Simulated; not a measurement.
# C4H10Sn: single points with varied inputs

Aim: run C4H10Sn under a spread of inputs, and see what each costs and gives.

The runs use an electronic-structure code, Gaussian basis; the settings change from run to run.

### 1 The molecule

The structure was relaxed beforehand with PBE0-D4 in a triple-zeta def2 set. Sn takes a core potential in def2 sets; no spin-orbit term is included.

SMILES `C[CH2][Sn][CH2]C`, 15 atoms, charge 0, spin multiplicity 1.

Atoms are counted from 1 here; the program's logs count them from 0.

Bond lengths: C1–C2 1.524 Å, C1–H6 1.095 Å, C1–H7 1.095 Å, C1–H8 1.093 Å, C2–Sn3 2.205 Å, C2–H9 1.093 Å, C2–H10 1.097 Å, Sn3–C4 2.206 Å, C4–C5 1.524 Å, C4–H11 1.093 Å, C4–H12 1.098 Å, C5–H13 1.095 Å, C5–H14 1.095 Å, C5–H15 1.093 Å. Angles: C2–C1–H6 111.9°, C2–C1–H7 112.1°, C2–C1–H8 111.8°, H6–C1–H7 106.6°, H6–C1–H8 107.0°, H7–C1–H8 107.1°, C1–C2–Sn3 113.5°, C1–C2–H9 110.8°, C1–C2–H10 110.4°, Sn3–C2–H9 108.3°, Sn3–C2–H10 107.1°, H9–C2–H10 106.5°, C2–Sn3–C4 94.7°, Sn3–C4–C5 114.8°, Sn3–C4–H11 108.0°, Sn3–C4–H12 106.2°, C5–C4–H11 110.9°, C5–C4–H12 110.4° and more.

Geometry (Å):

```xyz
15

C    -0.5331    0.4826    1.8163
C     0.9200    0.4825    1.3556
Sn    1.5050   -1.3600    0.2950
C    -0.0914   -1.2115   -1.2196
C    -0.1775    0.1350   -1.9273
H    -0.7466   -0.3489    2.4960
H    -0.7940    1.4003    2.3543
H    -1.2259    0.3946    0.9753
H     1.5962    0.6190    2.2036
H     1.1052    1.3205    0.6722
H     0.0505   -2.0217   -1.9399
H    -1.0315   -1.4289   -0.6956
H     0.7496    0.3784   -2.4561
H    -0.9786    0.1562   -2.6740
H    -0.3698    0.9512   -1.2263
```

### 2 r2SCAN50/def2-mTZVP

Options: atoms shaken by 0.03 Å.

The input, in.yaml:

```yaml
crystal:
  periodic: [false, false, false]
  atoms:
    - {symbol: C, position_ang: [-0.544240, 0.502236, 1.830138]}
    - {symbol: C, position_ang: [0.888214, 0.472428, 1.300744]}
    - {symbol: Sn, position_ang: [1.526657, -1.372016, 0.295294]}
    - {symbol: C, position_ang: [-0.147215, -1.221666, -1.169603]}
    - {symbol: C, position_ang: [-0.191375, 0.145056, -1.945081]}
    - {symbol: H, position_ang: [-0.726280, -0.341970, 2.515114]}
    - {symbol: H, position_ang: [-0.800976, 1.405873, 2.336058]}
    - {symbol: H, position_ang: [-1.249231, 0.375242, 0.983683]}
    - {symbol: H, position_ang: [1.609971, 0.586784, 2.228140]}
    - {symbol: H, position_ang: [1.170539, 1.306677, 0.674157]}
    - {symbol: H, position_ang: [0.017128, -2.056328, -1.941391]}
    - {symbol: H, position_ang: [-1.019915, -1.442121, -0.701515]}
    - {symbol: H, position_ang: [0.748334, 0.427336, -2.415825]}
    - {symbol: H, position_ang: [-0.994634, 0.163369, -2.672527]}
    - {symbol: H, position_ang: [-0.347573, 0.929606, -1.246311]}
basis:
  gaussian: {orbitals: def2-mTZVP}
hamiltonian: {xc: {name: r2SCAN50}}
```

Command:

```sh
$ dft run in.yaml --threads 2 --pin off --events-out ev --progress --plain --max-ram 20480MiB --backend cpu
```

The log of the run:

```text
Functional definition: r2SCAN50
  name "r2SCAN50"
  cite "Bursch, Neugebauer, Ehlert & Grimme, J. Chem. Phys. 156, 134105 (2022) doi:10.1063/5.0086040"
  cite "Furness, Kaplan, Ning, Perdew & Sun, J. Phys. Chem. Lett. 11, 8208 (2020) doi:10.1021/acs.jpclett.0c02405"
  cite "Furness, Kaplan, Ning, Perdew & Sun, J. Phys. Chem. Lett. 11, 9248 (2020) doi:10.1021/acs.jpclett.0c03077"
  parent r2scan
  parameter a = 0.5
  parameter k0 = 0.174
  parameter k1 = 0.065
  parameter a1 = 4.9479
  exchange = (1 - a)*r2scan_x(k0 = k0, k1 = k1, a1 = a1) + a*exact_x
  correlation = r2scan_c
1823 factors; their error is unknown
mean field evaluation 1: about -10129.0267 eV, gradient 6.6e1 eV
mean field evaluation 2: about -10127.1053 eV, gradient 6.9e1 eV
mean field evaluation 4: about -10139.7882 eV, gradient 2.4e0 eV
mean field evaluation 8: about -10139.8065 eV, gradient 2.5e-2 eV
mean field evaluation 16: about -10139.9141 eV, gradient 1.8e-4 eV
mean field -10139.91414212 eV, -372.6349716421 hartree, gradient 3.1e-5 eV, S^2 0.000000; 0 other end points of the search recorded, 0 dependent functions left out
reference -10139.91415084 eV, -372.6349719626 hartree; 28, 28 occupied and 114, 114 virtual orbitals, 1823 factors
Total energy: -10139.91415084 eV, -372.6349719626 hartree
```

Run time: 5.5 s. Hardware: 2 threads of AMD EPYC 7R13, shared host; peak memory 0.38 GiB.

### 3 BCCD(T)/def2-SVP

This run has unrestricted orbitals, correlated electrons set to outside_noble_gas.

The input, in.yaml:

```yaml
crystal:
  periodic: [false, false, false]
  atoms:
    - {symbol: C, position_ang: [-0.533149, 0.482616, 1.816291]}
    - {symbol: C, position_ang: [0.919991, 0.482546, 1.355648]}
    - {symbol: Sn, position_ang: [1.505017, -1.360030, 0.294954]}
    - {symbol: C, position_ang: [-0.091429, -1.211453, -1.219631]}
    - {symbol: C, position_ang: [-0.177531, 0.135041, -1.927293]}
    - {symbol: H, position_ang: [-0.746573, -0.348856, 2.495994]}
    - {symbol: H, position_ang: [-0.794010, 1.400306, 2.354333]}
    - {symbol: H, position_ang: [-1.225879, 0.394566, 0.975252]}
    - {symbol: H, position_ang: [1.596248, 0.619018, 2.203623]}
    - {symbol: H, position_ang: [1.105226, 1.320485, 0.672160]}
    - {symbol: H, position_ang: [0.050474, -2.021724, -1.939876]}
    - {symbol: H, position_ang: [-1.031454, -1.428919, -0.695571]}
    - {symbol: H, position_ang: [0.749580, 0.378361, -2.456146]}
    - {symbol: H, position_ang: [-0.978601, 0.156181, -2.674019]}
    - {symbol: H, position_ang: [-0.369810, 0.951162, -1.226317]}
basis:
  gaussian: {orbitals: def2-SVP}
magnetization: {spin_polarized: true, initial_magnetization: 0}
hamiltonian: {xc: {name: HF}}
correlation: {method: bccd_t, electrons: outside_noble_gas}
```

Command:

```sh
$ dft run in.yaml --threads 2 --pin off --events-out ev --progress --plain --max-ram 20480MiB --backend cuda --devices 0, --max-vram 18GiB
```

The log of the run, cut to the lines that bear on the results:

```text
Functional definition: HF
  name "HF"
  cite "Fock, Z. Phys. 61, 126 (1930) doi:10.1007/BF01340294"
  parent pbe
[...]
1446 factors; integrals over basis functions are off by at most 1.4e-3 eV
[...]
mean field -10081.58672377 eV, -370.4914785538 hartree, gradient 1.6e-6 eV, S^2 0.186314; 6 other end points of the search recorded, 0 dependent functions left out
determinant -10081.58672377 eV, -370.4914785538 hartree, with singles and doubles -10101.24613679 eV, -371.2139486563 hartree
determinant -10080.09438257 eV, -370.4366360262 hartree, with singles and doubles -10099.58362235 eV, -371.1528523779 hartree
determinant -10078.58358828 eV, -370.3811153598 hartree, with singles and doubles -10097.94863533 eV, -371.0927677129 hartree
13 core orbitals not correlated: weight in the atoms' cores, before any rotation towards them, 0.996 or more for the frozen orbitals, at most 0.002 for the correlated occupied ones
reference -10081.58672377 eV, -370.4914785538 hartree; 15, 15 occupied and 104, 104 virtual orbitals, 1446 factors
second order -17.68046939 eV of doubles, -0.00000000 eV of singles
cycle   1  -19.66622420 eV  change   -6.8e-3 eV  update   1.8e-2
[...]
cycle  11  -19.65857326 eV  change   -5.9e-6 eV  update   9.6e-6
perturbative correction -0.62502866 eV, -0.0229693797 hartree
Total energy: -10101.87032570 eV, -371.2368871757 hartree
```

It took 12 s on 1 × H100 (card shared with other runs) with 2 threads of AMD EPYC 7R13, shared host; peak host memory 0.98 GiB.

⟨S²⟩ 0.186. The spin excess of 0.19 shows a contaminated determinant.

### 4 B2GP-PLYP/def2-mTZVP

Set apart from the defaults: atoms shaken by 0.03 Å.

The input, in.yaml:

```yaml
crystal:
  periodic: [false, false, false]
  atoms:
    - {symbol: C, position_ang: [-0.528398, 0.498265, 1.802447]}
    - {symbol: C, position_ang: [0.944601, 0.501517, 1.321387]}
    - {symbol: Sn, position_ang: [1.435172, -1.382336, 0.289187]}
    - {symbol: C, position_ang: [-0.140984, -1.195804, -1.244932]}
    - {symbol: C, position_ang: [-0.221243, 0.160333, -1.955366]}
    - {symbol: H, position_ang: [-0.758404, -0.391714, 2.523102]}
    - {symbol: H, position_ang: [-0.862371, 1.405448, 2.349239]}
    - {symbol: H, position_ang: [-1.203117, 0.343256, 1.035322]}
    - {symbol: H, position_ang: [1.573290, 0.578215, 2.195267]}
    - {symbol: H, position_ang: [1.112197, 1.297721, 0.661342]}
    - {symbol: H, position_ang: [0.026511, -2.015940, -1.951597]}
    - {symbol: H, position_ang: [-1.045883, -1.452510, -0.686680]}
    - {symbol: H, position_ang: [0.734678, 0.440533, -2.447079]}
    - {symbol: H, position_ang: [-0.951832, 0.191061, -2.664830]}
    - {symbol: H, position_ang: [-0.380296, 0.939865, -1.253841]}
basis:
  gaussian: {orbitals: def2-mTZVP}
hamiltonian: {xc: {name: B2GP-PLYP}}
```

Command:

```sh
$ dft run in.yaml --threads 2 --pin off --events-out ev --progress --plain --max-ram 20480MiB --backend cpu
```

The log of the run, cut to the lines that bear on the results:

```text
Functional definition: B2GP-PLYP
  name "B2GP-PLYP"
  cite "Karton, Tarnopolsky, Lamère, Schatz & Martin, J. Phys. Chem. A 112, 12868 (2008) doi:10.1021/jp801805p"
  cite "Becke, Phys. Rev. A 38, 3098 (1988) doi:10.1103/PhysRevA.38.3098"
  cite "Lee, Yang & Parr, Phys. Rev. B 37, 785 (1988) doi:10.1103/PhysRevB.37.785"
[...]
1498 factors; integrals over basis functions are off by at most 9.4e-4 eV
[...]
mean field -10118.90897814 eV, -371.8630461037 hartree, gradient 2.3e-6 eV, S^2 0.000000; 0 other end points of the search recorded, 0 dependent functions left out
8 core orbitals not correlated: weight in the atoms' cores, before any rotation towards them, 1.000 or more for the frozen orbitals, at most 0.000 for the correlated occupied ones
reference -10118.90912946 eV, -371.8630516647 hartree; 20, 20 occupied and 114, 114 virtual orbitals, 1498 factors
second order -21.66178054 eV of doubles, -0.00000000 eV of singles
Total energy: -10126.70737045 eV, -372.1496317354 hartree
```

It took 7.5 s on 2 threads of AMD EPYC 7R13, shared host; peak memory 0.39 GiB.

### 5 wB97M-V/def2-TZVP

Set apart from the defaults: multiplicity 3.

The input, in.yaml:

```yaml
crystal:
  periodic: [false, false, false]
  atoms:
    - {symbol: C, position_ang: [-0.533149, 0.482616, 1.816291]}
    - {symbol: C, position_ang: [0.919991, 0.482546, 1.355648]}
    - {symbol: Sn, position_ang: [1.505017, -1.360030, 0.294954]}
    - {symbol: C, position_ang: [-0.091429, -1.211453, -1.219631]}
    - {symbol: C, position_ang: [-0.177531, 0.135041, -1.927293]}
    - {symbol: H, position_ang: [-0.746573, -0.348856, 2.495994]}
    - {symbol: H, position_ang: [-0.794010, 1.400306, 2.354333]}
    - {symbol: H, position_ang: [-1.225879, 0.394566, 0.975252]}
    - {symbol: H, position_ang: [1.596248, 0.619018, 2.203623]}
    - {symbol: H, position_ang: [1.105226, 1.320485, 0.672160]}
    - {symbol: H, position_ang: [0.050474, -2.021724, -1.939876]}
    - {symbol: H, position_ang: [-1.031454, -1.428919, -0.695571]}
    - {symbol: H, position_ang: [0.749580, 0.378361, -2.456146]}
    - {symbol: H, position_ang: [-0.978601, 0.156181, -2.674019]}
    - {symbol: H, position_ang: [-0.369810, 0.951162, -1.226317]}
basis:
  gaussian: {orbitals: def2-TZVP}
magnetization: {spin_polarized: true, initial_magnetization: 2}
hamiltonian: {xc: {name: wB97M-V}}
```

Same command.

The log of the run, cut to the lines that bear on the results:

```text
Functional definition: wB97M-V
  name "wB97M-V"
  cite "Mardirossian & Head-Gordon, J. Chem. Phys. 144, 214110 (2016) doi:10.1063/1.4952647"
  cite "Becke, J. Chem. Phys. 107, 8554 (1997) doi:10.1063/1.475007"
  cite "Vydrov & Van Voorhis, J. Chem. Phys. 133, 244103 (2010) doi:10.1063/1.3521275"
  # Of w^i u^j: cxij and so on, Table III.
[...]
  gx(w, u) = 1 - cx + cx01*u + cx10*w
  gss(w, u) = css00 + css04*u^4 + css10*w + css20*w^2 + css43*w^4*u^3
  gos(w, u) = cos00 + cos10*w + (cos20 + cos21*u)*w^2 + (cos60 + cos61*u)*w^6
[...]
      + integral(e_c_pw_mod_opposite_spin*gos(b97_w_opposite, b97_u_opposite)) + vv10(b, c)
1592 factors; their error is unknown
450 factors; integrals over basis functions are off by at most 7.5e-6 eV
[...]
mean field -10138.18706335 eV, -372.5715026680 hartree, gradient 4.7e-5 eV, S^2 2.003939; 0 other end points of the search recorded, 0 dependent functions left out
reference -10138.18712219 eV, -372.5715048305 hartree; 29, 27 occupied and 205, 207 virtual orbitals, 1592 factors
Total energy: -10138.18712219 eV, -372.5715048305 hartree
```

Wall time 32 s (2 threads of AMD EPYC 7R13, shared host); peak memory 1.3 GiB.

⟨S²⟩ 2.004.

### 6 RPBE/def2-TZVP

Options: D3(BJ) dispersion.

Changes to in.yaml since step 5:

```diff
@@ -20,3 +20,2 @@
   gaussian: {orbitals: def2-TZVP}
-magnetization: {spin_polarized: true, initial_magnetization: 2}
-hamiltonian: {xc: {name: wB97M-V}}
+hamiltonian: {xc: {name: RPBE}, dispersion: d3bj}
```

Launched as before.

The log of the run:

```text
Functional definition: RPBE
  name "RPBE"
  cite "Hammer, Hansen & Nørskov, Phys. Rev. B 59, 7413 (1999) doi:10.1103/PhysRevB.59.7413"
  cite "Perdew, Burke & Ernzerhof, Phys. Rev. Lett. 77, 3865 (1996) doi:10.1103/PhysRevLett.77.3865"
  parameter kappa = 0.804
  parameter beta = 0.06672455060314922
  exchange = rpbe_x(kappa = kappa, mu = beta*pi^2/3)
  correlation = pbe_c(beta = beta)
1548 factors; their error is unknown
mean field evaluation 1: about -10119.1052 eV, gradient 1.0e2 eV
mean field evaluation 2: about -9978.1686 eV, gradient 2.2e2 eV
mean field evaluation 4: about -10145.3040 eV, gradient 1.5e1 eV
mean field evaluation 8: about -10145.7490 eV, gradient 2.4e-1 eV
mean field evaluation 16: about -10145.6991 eV, gradient 8.8e-4 eV
mean field -10145.69907357 eV, -372.8475639520 hartree, gradient 5.2e-5 eV, S^2 0.000000; 0 other end points of the search recorded, 0 dependent functions left out
reference -10145.69912575 eV, -372.8475658694 hartree; 28, 28 occupied and 206, 206 virtual orbitals, 1548 factors
Total energy: -10147.54228217 eV, -372.9153006187 hartree
```

Run time: 3.3 s. Hardware: 2 threads of AMD EPYC 7R13, shared host; peak memory 0.34 GiB.

(Part 1 of 2 ends here.)
